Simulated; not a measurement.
# Si: interstitial Cu

What does interstitial Cu do to the electrons of Si (I4/mmm host)? The defect is relaxed in a supercell and its densities are compared with the perfect crystal's.

Computed with an electronic-structure code (DFT PBE, scalar-relativistic, plane waves, PAW, unless a step's input says otherwise).

## 1. The system as given

Symmetry: I4/mmm, No. 139, tetragonal system. Conventional cell: a = 6.651 Å, b = 6.651 Å, c = 3.845 Å, α = 90.00°, β = 90.00°, γ = 90.00°. Si (site symmetry m2m) is surrounded by 4 Si at 2.34 to 2.38 Å.

Structure file:

```
CELL_PARAMETERS angstrom
6.65089 6.65089 3.84477
-9.97633 3.32544 1.92239
3.32544 -9.97633 9.61193
ATOMIC_POSITIONS crystal
Si 0.13410 0.95530 0.95530
Si 0.38410 0.70530 0.70530
Si 0.13410 0.70530 0.20530
Si 0.63410 0.45530 0.45530
Si 0.88410 0.20530 0.20530
Si 0.38410 0.45530 0.95530
Si 0.63410 0.20530 0.70530
Si 0.13410 0.45530 0.45530
Si 0.38410 0.20530 0.20530
Si 0.13410 0.20530 0.70530
Si 0.88410 0.95530 0.45530
Si 0.63410 0.95530 0.95530
Si 0.88410 0.70530 0.70530
Si 0.38410 0.95530 0.45530
Si 0.63410 0.70530 0.20530
Si 0.88410 0.45530 0.95530
Si 0.11590 0.54470 0.04470
Si 0.36590 0.29470 0.79470
Si 0.61590 0.04470 0.54470
Si 0.11590 0.29470 0.29470
Si 0.36590 0.04470 0.04470
Si 0.11590 0.04470 0.54470
Si 0.86590 0.79470 0.29470
Si 0.61590 0.79470 0.79470
Si 0.86590 0.54470 0.54470
Si 0.36590 0.79470 0.29470
Si 0.61590 0.54470 0.04470
Si 0.11590 0.79470 0.79470
Si 0.36590 0.54470 0.54470
Si 0.86590 0.29470 0.79470
Si 0.61590 0.29470 0.29470
Si 0.86590 0.04470 0.04470
Si 0.04470 0.13410 0.95530
Si 0.29470 0.88410 0.70530
Si 0.54470 0.63410 0.45530
Si 0.04470 0.88410 0.20530
Si 0.29470 0.63410 0.95530
Si 0.04470 0.63410 0.45530
Si 0.79470 0.38410 0.20530
Si 0.54470 0.38410 0.70530
Si 0.79470 0.13410 0.45530
Si 0.29470 0.38410 0.20530
Si 0.54470 0.13410 0.95530
Si 0.04470 0.38410 0.70530
Si 0.29470 0.13410 0.45530
Si 0.79470 0.88410 0.70530
Si 0.54470 0.88410 0.20530
Si 0.79470 0.63410 0.95530
Si 0.20530 0.61590 0.79470
Si 0.45530 0.36590 0.54470
Si 0.70530 0.11590 0.29470
Si 0.20530 0.36590 0.04470
Si 0.45530 0.11590 0.79470
Si 0.20530 0.11590 0.29470
Si 0.95530 0.86590 0.04470
Si 0.70530 0.86590 0.54470
Si 0.95530 0.61590 0.29470
Si 0.45530 0.86590 0.04470
Si 0.70530 0.61590 0.79470
Si 0.20530 0.86590 0.54470
Si 0.45530 0.61590 0.29470
Si 0.95530 0.36590 0.54470
Si 0.70530 0.36590 0.04470
Si 0.95530 0.11590 0.79470
```

The runs take a perfect supercell of 64 atoms; the defect goes to fractional position (0.917, 0.500, 0.750).

## 2. The perfect supercell

Input file input.yaml:

```yaml
crystal:
  lattice:
    - [6.650888, 6.650889, 3.844771]
    - [-9.976333, 3.325444, 1.922386]
    - [3.325444, -9.976333, 9.611928]
  atoms:
    - { symbol: Si, position: [0.134101, 0.9553, 0.9553] }
    - { symbol: Si, position: [0.384101, 0.7053, 0.7053] }
    - { symbol: Si, position: [0.134101, 0.7053, 0.2053] }
    - { symbol: Si, position: [0.634101, 0.4553, 0.4553] }
    - { symbol: Si, position: [0.884101, 0.2053, 0.2053] }
    - { symbol: Si, position: [0.384101, 0.4553, 0.9553] }
    - { symbol: Si, position: [0.634101, 0.2053, 0.7053] }
    - { symbol: Si, position: [0.134101, 0.4553, 0.4553] }
    - { symbol: Si, position: [0.384101, 0.2053, 0.2053] }
    - { symbol: Si, position: [0.134101, 0.2053, 0.7053] }
    - { symbol: Si, position: [0.884101, 0.9553, 0.4553] }
    - { symbol: Si, position: [0.634101, 0.9553, 0.9553] }
    - { symbol: Si, position: [0.884101, 0.7053, 0.7053] }
    - { symbol: Si, position: [0.384101, 0.9553, 0.4553] }
    - { symbol: Si, position: [0.634101, 0.7053, 0.2053] }
    - { symbol: Si, position: [0.884101, 0.4553, 0.9553] }
    - { symbol: Si, position: [0.115899, 0.5447, 0.0447] }
    - { symbol: Si, position: [0.365899, 0.2947, 0.7947] }
    - { symbol: Si, position: [0.615899, 0.0447, 0.5447] }
    - { symbol: Si, position: [0.115899, 0.2947, 0.2947] }
    - { symbol: Si, position: [0.365899, 0.0447, 0.0447] }
    - { symbol: Si, position: [0.115899, 0.0447, 0.5447] }
    - { symbol: Si, position: [0.865899, 0.7947, 0.2947] }
    - { symbol: Si, position: [0.615899, 0.7947, 0.7947] }
    - { symbol: Si, position: [0.865899, 0.5447, 0.5447] }
    - { symbol: Si, position: [0.365899, 0.7947, 0.2947] }
    - { symbol: Si, position: [0.615899, 0.5447, 0.0447] }
    - { symbol: Si, position: [0.115899, 0.7947, 0.7947] }
    - { symbol: Si, position: [0.365899, 0.5447, 0.5447] }
    - { symbol: Si, position: [0.865899, 0.2947, 0.7947] }
    - { symbol: Si, position: [0.615899, 0.2947, 0.2947] }
    - { symbol: Si, position: [0.865899, 0.0447, 0.0447] }
    - { symbol: Si, position: [0.0447, 0.134101, 0.9553] }
    - { symbol: Si, position: [0.2947, 0.884101, 0.7053] }
    - { symbol: Si, position: [0.5447, 0.634101, 0.4553] }
    - { symbol: Si, position: [0.0447, 0.884101, 0.2053] }
    - { symbol: Si, position: [0.2947, 0.634101, 0.9553] }
    - { symbol: Si, position: [0.0447, 0.634101, 0.4553] }
    - { symbol: Si, position: [0.7947, 0.384101, 0.2053] }
    - { symbol: Si, position: [0.5447, 0.384101, 0.7053] }
    - { symbol: Si, position: [0.7947, 0.134101, 0.4553] }
    - { symbol: Si, position: [0.2947, 0.384101, 0.2053] }
    - { symbol: Si, position: [0.5447, 0.134101, 0.9553] }
    - { symbol: Si, position: [0.0447, 0.384101, 0.7053] }
    - { symbol: Si, position: [0.2947, 0.134101, 0.4553] }
    - { symbol: Si, position: [0.7947, 0.884101, 0.7053] }
    - { symbol: Si, position: [0.5447, 0.884101, 0.2053] }
    - { symbol: Si, position: [0.7947, 0.634101, 0.9553] }
    - { symbol: Si, position: [0.2053, 0.615899, 0.7947] }
    - { symbol: Si, position: [0.4553, 0.365899, 0.5447] }
    - { symbol: Si, position: [0.7053, 0.115899, 0.2947] }
    - { symbol: Si, position: [0.2053, 0.365899, 0.0447] }
    - { symbol: Si, position: [0.4553, 0.115899, 0.7947] }
    - { symbol: Si, position: [0.2053, 0.115899, 0.2947] }
    - { symbol: Si, position: [0.9553, 0.865899, 0.0447] }
    - { symbol: Si, position: [0.7053, 0.865899, 0.5447] }
    - { symbol: Si, position: [0.9553, 0.615899, 0.2947] }
    - { symbol: Si, position: [0.4553, 0.865899, 0.0447] }
    - { symbol: Si, position: [0.7053, 0.615899, 0.7947] }
    - { symbol: Si, position: [0.2053, 0.865899, 0.5447] }
    - { symbol: Si, position: [0.4553, 0.615899, 0.2947] }
    - { symbol: Si, position: [0.9553, 0.365899, 0.5447] }
    - { symbol: Si, position: [0.7053, 0.365899, 0.0447] }
    - { symbol: Si, position: [0.9553, 0.115899, 0.7947] }
basis:
  ecutwfc: 420
  fft_grid_basis: typed
kpoints:
  mp_grid: { grid: [1, 1, 1] }
hamiltonian:
  xc: pbe
  pseudopotentials: { kind: paw }
scf:
  occupations: { method: gaussian, width: 0.05 }
output:
  forces: true
  stress: false
  eigenvalues: true
  bader: false
  write_density: true
  volumetric_format: npy
```

Started as:

```
dft run input.yaml --threads 4 --pin off --max-ram 10240MiB --backend cpu --events-out ev --progress --plain --runs-dir out
```

Log (excerpt; [...] marks lines left out):

```text
Warning: RAYON_NUM_THREADS=4 ignored (pool sized by the plan → 4); use --threads N
[...]
Pseudopotentials: kind: paw
Pseudopotential: Si, paw, valence charge 4, recommended cutoff 420 eV (normal), Si.paw
Functional definition: PBE
[...]
Crystal: 64 atoms, lattice volume = 1360.567 Å³
Basis set: ecut = 420 eV, 26559 PW (Γ), exchange–correlation on 144×144×192 points (8 copies of the dense FFT grid, shifted against one another)
Bands: 192, of which v1, the nominal top of the filled ones, is band 128 counted from 1 (127 counted from 0)
Symmetry: 32 space group operations
Space group: I4/mmm (ITA 139), of the structure as read, at distance tolerance 1.1e-4 Å
k-points: 1
[...]
SCF iter   7: F=-40683.905815 eV  HF=-40683.905815 eV  |F-HF|=8.56e-9  |Δ(HF+E_count)|=   1.15e-7  Δρ=7.70e-7  dr2=1.49e-8  ethr=3.91e-11  ⟨swp⟩=11.0  Hψ=651  notcnv=0
[...]
SCF converged after 7 iterations
Free energy (F): -40683.905815 eV
[...]
E sigma→0 (E₀):  -40683.905815 eV
Fermi energy:    5.932185 eV
[...]
--- Forces (eV/Å), atoms counted from 1 ---
  atom   1  Si     0.01428829     0.00999227    -0.23349954
  atom   2  Si     0.01428829     0.00999227    -0.23349954
  atom   3  Si     0.01428829     0.00999227    -0.23349954
  atom   4  Si     0.01428829     0.00999227    -0.23349954
  atom   5  Si     0.01428829     0.00999227    -0.23349954
  atom   6  Si     0.01428829     0.00999227    -0.23349954
  atom   7  Si     0.01428829     0.00999227    -0.23349954
  atom   8  Si     0.01428829     0.00999227    -0.23349954
[...]
--- Band table (eV) ---
[...]
```

It took 1.9 s on 4 threads of AMD EPYC 9R45 (Zen 5), shared host; peak memory 1.1 GiB.

## 3. Relaxing the defect cell

Atoms within 3.2 Å of the site are nudged at random by about 0.03 Å, and the nearest get small starting moments, so that symmetry and spin can break.

Changes to input.yaml since step 2:

```diff
@@ -18,6 +18,6 @@
     - { symbol: Si, position: [0.634101, 0.9553, 0.9553] }
-    - { symbol: Si, position: [0.884101, 0.7053, 0.7053] }
+    - { symbol: Si, position: [0.8840267456, 0.7088297581, 0.7060922145], spin: 0.5 }
     - { symbol: Si, position: [0.384101, 0.9553, 0.4553] }
     - { symbol: Si, position: [0.634101, 0.7053, 0.2053] }
-    - { symbol: Si, position: [0.884101, 0.4553, 0.9553] }
+    - { symbol: Si, position: [0.8804262028, 0.4552086097, 0.9588656285] }
     - { symbol: Si, position: [0.115899, 0.5447, 0.0447] }
@@ -30,8 +30,8 @@
     - { symbol: Si, position: [0.615899, 0.7947, 0.7947] }
-    - { symbol: Si, position: [0.865899, 0.5447, 0.5447] }
+    - { symbol: Si, position: [0.8703803599, 0.5493046656, 0.5478543567] }
     - { symbol: Si, position: [0.365899, 0.7947, 0.2947] }
     - { symbol: Si, position: [0.615899, 0.5447, 0.0447] }
-    - { symbol: Si, position: [0.115899, 0.7947, 0.7947] }
+    - { symbol: Si, position: [0.110380962, 0.7933960436, 0.7938641128] }
     - { symbol: Si, position: [0.365899, 0.5447, 0.5447] }
-    - { symbol: Si, position: [0.865899, 0.2947, 0.7947] }
+    - { symbol: Si, position: [0.8628546999, 0.2925288296, 0.7917719796], spin: 0.5 }
     - { symbol: Si, position: [0.615899, 0.2947, 0.2947] }
@@ -49,3 +49,3 @@
     - { symbol: Si, position: [0.5447, 0.134101, 0.9553] }
-    - { symbol: Si, position: [0.0447, 0.384101, 0.7053] }
+    - { symbol: Si, position: [0.0446476108, 0.3891853712, 0.7062275454], spin: 0.5 }
     - { symbol: Si, position: [0.2947, 0.134101, 0.4553] }
@@ -54,3 +54,3 @@
     - { symbol: Si, position: [0.7947, 0.634101, 0.9553] }
-    - { symbol: Si, position: [0.2053, 0.615899, 0.7947] }
+    - { symbol: Si, position: [0.2070995111, 0.6156842183, 0.7925862437] }
     - { symbol: Si, position: [0.4553, 0.365899, 0.5447] }
@@ -64,8 +64,11 @@
     - { symbol: Si, position: [0.4553, 0.865899, 0.0447] }
-    - { symbol: Si, position: [0.7053, 0.615899, 0.7947] }
+    - { symbol: Si, position: [0.7124357373, 0.6219160367, 0.7946717337] }
     - { symbol: Si, position: [0.2053, 0.865899, 0.5447] }
     - { symbol: Si, position: [0.4553, 0.615899, 0.2947] }
-    - { symbol: Si, position: [0.9553, 0.365899, 0.5447] }
+    - { symbol: Si, position: [0.953021257, 0.3659450858, 0.5480986298] }
     - { symbol: Si, position: [0.7053, 0.365899, 0.0447] }
     - { symbol: Si, position: [0.9553, 0.115899, 0.7947] }
+    - { symbol: Cu, position: [0.9136125322, 0.4974878479, 0.7521999235], spin: 0.5 }
+magnetization:
+  spin_polarized: true
 basis:
@@ -83,5 +86,10 @@
   stress: false
-  eigenvalues: true
+  eigenvalues: false
   bader: false
-  write_density: true
+  write_density: false
   volumetric_format: npy
+  populations: true
+relax:
+  adjacent_minimum: "off"
+  max_steps: 30
+  f_tol: 0.05
```

Started as:

```
dft run input.yaml --threads 4 --pin off --max-ram 10240MiB --backend cpu --events-out ev --progress --plain --runs-dir out
```

Log:

```text
settings of this run that can trade accuracy for cost: output.eigenvalues: false. Do not mix this run's numbers with those of runs without the same settings; the input reference describes each key
Warning: RAYON_NUM_THREADS=4 ignored (pool sized by the plan → 4); use --threads N
Engine: dft, x86_64-unknown-linux-gnu
[... 2 set-up lines as earlier in the session ...]
Pseudopotential: Cu, paw, valence charge 19, recommended cutoff 420 eV (normal), Cu.paw
[... 1 set-up line as earlier in the session ...]
  parameter kappa = 0.804
  parameter beta = 0.06672455060314922
  exchange = pbe_x(kappa = kappa, mu = beta*pi^2/3)
  correlation = pbe_c(beta = beta)
Crystal: 65 atoms, lattice volume = 1360.567 Å³
Basis set: ecut = 420 eV, 26559 PW (Γ), exchange–correlation on 144×144×192 points (8 copies of the dense FFT grid, shifted against one another)
Bands: 204, of which v1, the nominal top of the filled ones, is band 138 counted from 1 (137 counted from 0)
Symmetry: 1 space group operations
Space group: P1 (ITA 1), of the structure as read, at distance tolerance 1.1e-4 Å
Magnetic group: BNS 1.1 (UNI 1), of the structure as read, at distance tolerance 1.1e-4 Å
k-points: 1
Non-local potential: Si, projectors of the file, l = 0: 2, l = 1: 2, l = 2: 2
Non-local potential: Cu, projectors of the file, l = 0: 3, l = 1: 2, l = 2: 3, l = 3: 1
PAW form: soft (Blöchl's): semilocal exchange-correlation on the pseudo side does not see the compensation charge
PAW one-centre angular grid: Si, 110 points (default); XC on 64 Gauss nodes
PAW one-centre angular grid: Cu, 590 points (default); XC on 64 Gauss nodes
Initial density: superposition of atomic densities (chi_scale 0.1, normalization cell)
Starting moments: Σ|m| = 2 μB on 4 of 65 sites
Initial wavefunctions: pseudopotential atomic-orbital guess
Functional: x = pbe(κ = 0.804, μ = 0.2195149727645171), c = pbe(β = 0.06672455060314922)
SCF iter   1: F=—  HF=-47315.548791 eV  |F-HF|=—  |Δ(HF+E_count)|=         —  Δρ=3.67e-2 (↑3.67e-2 ↓3.20e-2)  dr2=6.10e1  dr2_m=2.00e-1  M=0.729 μB ∫|m|=1.020 μB  β_m=0.30  ethr=3.10e-3  ⟨swp⟩=6.0  Hψ=1944  notcnv=0  defer=44
preconditioner: auto → Resta (q_TF=auto, 2.090 Å⁻¹)  ε∞=5.5  [insulator: Δε(μ)=0.078 eV  Ē_g=7.758 eV  σ=0.050 eV  W_gap=0.73  n_scr=204 (ndim 8)  ℏωp=16.4 eV  f_vac=0.000  D(μ)=12.38/eV (n_scr^D=44)  ε∞_Penn≈5.5]
spin=Collinear: Resta preconditioning applied to the charge; magnetization (m = ρ↑ − ρ↓) channel mixes plain (no charge-response kernel on spin).
SCF iter   2: F=—  HF=-47313.010423 eV  |F-HF|=—  |Δ(HF+E_count)|=    2.54e0  Δρ=2.68e-2 (↑1.97e-2 ↓2.68e-2)  dr2=2.41e1  dr2_m=3.79e-1  M=0.740 μB ∫|m|=0.851 μB  β_m=0.30  ethr=3.10e-3  ⟨swp⟩=3.0  Hψ=981  notcnv=0  defer=115
SCF iter   3: F=—  HF=-47308.875504 eV  |F-HF|=—  |Δ(HF+E_count)|=    4.13e0  Δρ=1.40e-2 (↑1.40e-2 ↓1.31e-2)  dr2=9.73e0  dr2_m=1.93e-1  M=0.701 μB ∫|m|=0.803 μB  β_m=0.30  ethr=3.10e-3  ⟨swp⟩=3.5  Hψ=781  notcnv=0  defer=117
SCF iter   4: F=—  HF=-47307.189304 eV  |F-HF|=—  |Δ(HF+E_count)|=    1.69e0  Δρ=1.22e-2 (↑1.22e-2 ↓7.69e-3)  dr2=3.85e0  dr2_m=7.91e-2  M=0.657 μB ∫|m|=0.775 μB  β_m=0.30  ethr=3.10e-3  ⟨swp⟩=3.0  Hψ=756  notcnv=0  defer=122
SCF iter   5: F=—  HF=-47306.674411 eV  |F-HF|=—  |Δ(HF+E_count)|=   5.15e-1  Δρ=5.64e-3 (↑2.12e-3 ↓5.64e-3)  dr2=6.19e-1  dr2_m=5.78e-2  M=0.670 μB ∫|m|=0.769 μB  β_m=0.30  ethr=1.40e-3  ⟨swp⟩=3.5  Hψ=654  notcnv=0  defer=122
SCF iter   6: F=—  HF=-47306.700274 eV  |F-HF|=—  |Δ(HF+E_count)|=   2.59e-2  Δρ=2.87e-3 (↑2.87e-3 ↓7.52e-4)  dr2=7.99e-2  dr2_m=2.91e-2  M=0.666 μB ∫|m|=0.764 μB  β_m=0.30  ethr=2.25e-4  ⟨swp⟩=2.5  Hψ=757  notcnv=0  defer=122
SCF iter   7: F=—  HF=-47306.708308 eV  |F-HF|=—  |Δ(HF+E_count)|=   8.03e-3  Δρ=1.49e-3 (↑1.49e-3 ↓9.07e-4)  dr2=1.14e-2  dr2_m=1.63e-2  M=0.672 μB ∫|m|=0.769 μB  β_m=0.30  ethr=2.91e-5  ⟨swp⟩=2.0  Hψ=568  notcnv=0  defer=122
[... 156 lines left out ...]
    - { symbol: Si, position: [0.5443063166840986, 0.1333788483016758, 0.9536918136129247] }
    - { symbol: Si, position: [0.0424286403958698, 0.38432740807961135, 0.7019612955011721] }
    - { symbol: Si, position: [0.2945267226447843, 0.13337483004594924, 0.4542269596009628] }
    - { symbol: Si, position: [0.793080166515427, 0.8815088677582437, 0.7045076848599898] }
    - { symbol: Si, position: [0.5453483701071854, 0.8838718148064414, 0.2038140759666944] }
    - { symbol: Si, position: [0.8001582138654494, 0.6361022986675379, 0.9528613512426864] }
    - { symbol: Si, position: [0.2070759531170584, 0.6138405316565665, 0.7954069061317204] }
    - { symbol: Si, position: [0.4533247207429723, 0.36507420181790595, 0.5432459404818246] }
    - { symbol: Si, position: [0.7053688158400722, 0.11501143313184325, 0.29412257734271086] }
    - { symbol: Si, position: [0.20741074337897797, 0.36541995276219436, 0.04460900759047441] }
    - { symbol: Si, position: [0.4503856807697506, 0.11195556191945977, 0.7938004963331037] }
    - { symbol: Si, position: [0.20556863682772172, 0.11544082683913212, 0.2940786982928606] }
    - { symbol: Si, position: [0.9567926229679025, 0.8681053796452198, 0.045403009657252524] }
    - { symbol: Si, position: [0.7047927519431256, 0.8639996658650715, 0.5442365068930831] }
    - { symbol: Si, position: [0.9544630390094527, 0.6154023190865044, 0.2933696088066686] }
    - { symbol: Si, position: [0.4560388442891232, 0.866040763976726, 0.043915480736004514] }
    - { symbol: Si, position: [0.6999778838659863, 0.6120093599096068, 0.793121087921454] }
    - { symbol: Si, position: [0.20378520703413133, 0.8663899561709216, 0.5446233452125641] }
    - { symbol: Si, position: [0.4559319745924406, 0.6158384868682116, 0.2931406688855406] }
    - { symbol: Si, position: [0.9536826947103303, 0.3653761837335473, 0.5416678394705512] }
    - { symbol: Si, position: [0.7045617230252562, 0.3636377906024706, 0.044112891350702926] }
    - { symbol: Si, position: [0.9541109572566495, 0.11408387481798066, 0.7945257140268868] }
    - { symbol: Cu, position: [0.9469087310660722, 0.5665661235907944, 0.8182685524145542] }
--- Löwdin populations: 65 sites ---
  site symbol       q [e]    m [muB]
     0     Si      3.9562     0.0137
     1     Si      3.9567     0.0557
     2     Si      3.9578     0.0033
     3     Si      3.9555     0.0052
     4     Si      3.9538     0.0028
     5     Si      3.9583     0.0028
     6     Si      3.9589     0.0121
     7     Si      3.9561     0.0085
     8     Si      3.9553     0.0016
     9     Si      3.9405     0.0053
    10     Si      3.9597     0.0050
    11     Si      3.9536     0.0052
    12     Si      4.0035     0.0107
    13     Si      3.9530     0.0048
    14     Si      3.9576     0.0069
    15     Si      4.0113     0.0260
    16     Si      3.9555    -0.0021
    17     Si      3.9539     0.0014
    18     Si      3.9542     0.0052
    19     Si      3.9545     0.0019
    20     Si      3.9546     0.0096
    21     Si      3.9565     0.0041
    22     Si      3.9570     0.0012
    23     Si      3.9492     0.0294
    24     Si      3.9575     0.0086
    25     Si      3.9608     0.0056
    26     Si      3.9501     0.0236
    27     Si      4.0188     0.0228
    28     Si      3.9587     0.0171
    29     Si      4.0085     0.0191
    30     Si      3.9522     0.0023
    31     Si      3.9527     0.0054
    32     Si      3.9659     0.0047
    33     Si      3.9630     0.0475
    34     Si      3.9586     0.0025
    35     Si      3.9625     0.0072
    36     Si      3.9638     0.0048
    37     Si      3.9606     0.0019
    38     Si      3.9597     0.0014
    39     Si      3.9714     0.0157
    40     Si      3.9658     0.0107
    41     Si      3.9602    -0.0003
    42     Si      3.9599     0.0038
    43     Si      4.0143     0.0056
    44     Si      3.9584     0.0036
    45     Si      3.9449     0.0161
    46     Si      3.9619     0.0053
    47     Si      4.0267     0.0092
    48     Si      4.0199     0.0263
    49     Si      3.9573     0.0017
    50     Si      3.9596     0.0019
    51     Si      3.9616     0.0107
    52     Si      3.9648     0.0172
    53     Si      3.9642     0.0045
    54     Si      3.9576     0.0003
    55     Si      3.9670     0.0112
    56     Si      3.9625     0.0043
    57     Si      3.9597     0.0033
    58     Si      4.0142     0.0260
    59     Si      3.9615     0.0059
    60     Si      3.9560    -0.0006
    61     Si      3.9662     0.0074
    62     Si      3.9647     0.0394
    63     Si      3.9587     0.0201
    64     Cu     18.4032     0.1107
  spilling = 0.010258 (of n_electrons = 275.000000)
settings of this run that can trade accuracy for cost: output.eigenvalues: false. Do not mix this run's numbers with those of runs without the same settings; the input reference describes each key
```

It took 45 s on 4 threads of AMD EPYC 9R45 (Zen 5), shared host; peak memory 2 GiB.

| step | energy from step 1 (eV) | largest force component (eV/Å) |
| --- | --- | --- |
| 1 | 0.000 | 3.202 |
| 2 | -0.630 | 1.292 |
| 3 | -0.808 | 0.654 |
| 4 | -0.918 | 0.310 |
| 5 | -0.980 | 0.187 |
| 6 | -1.011 | 0.085 |
| 7 | -1.021 | 0.112 |
| 8 | -0.987 | 0.393 |
| 9 | -1.026 | 0.020 |

(Part 1 of 3 ends here.)
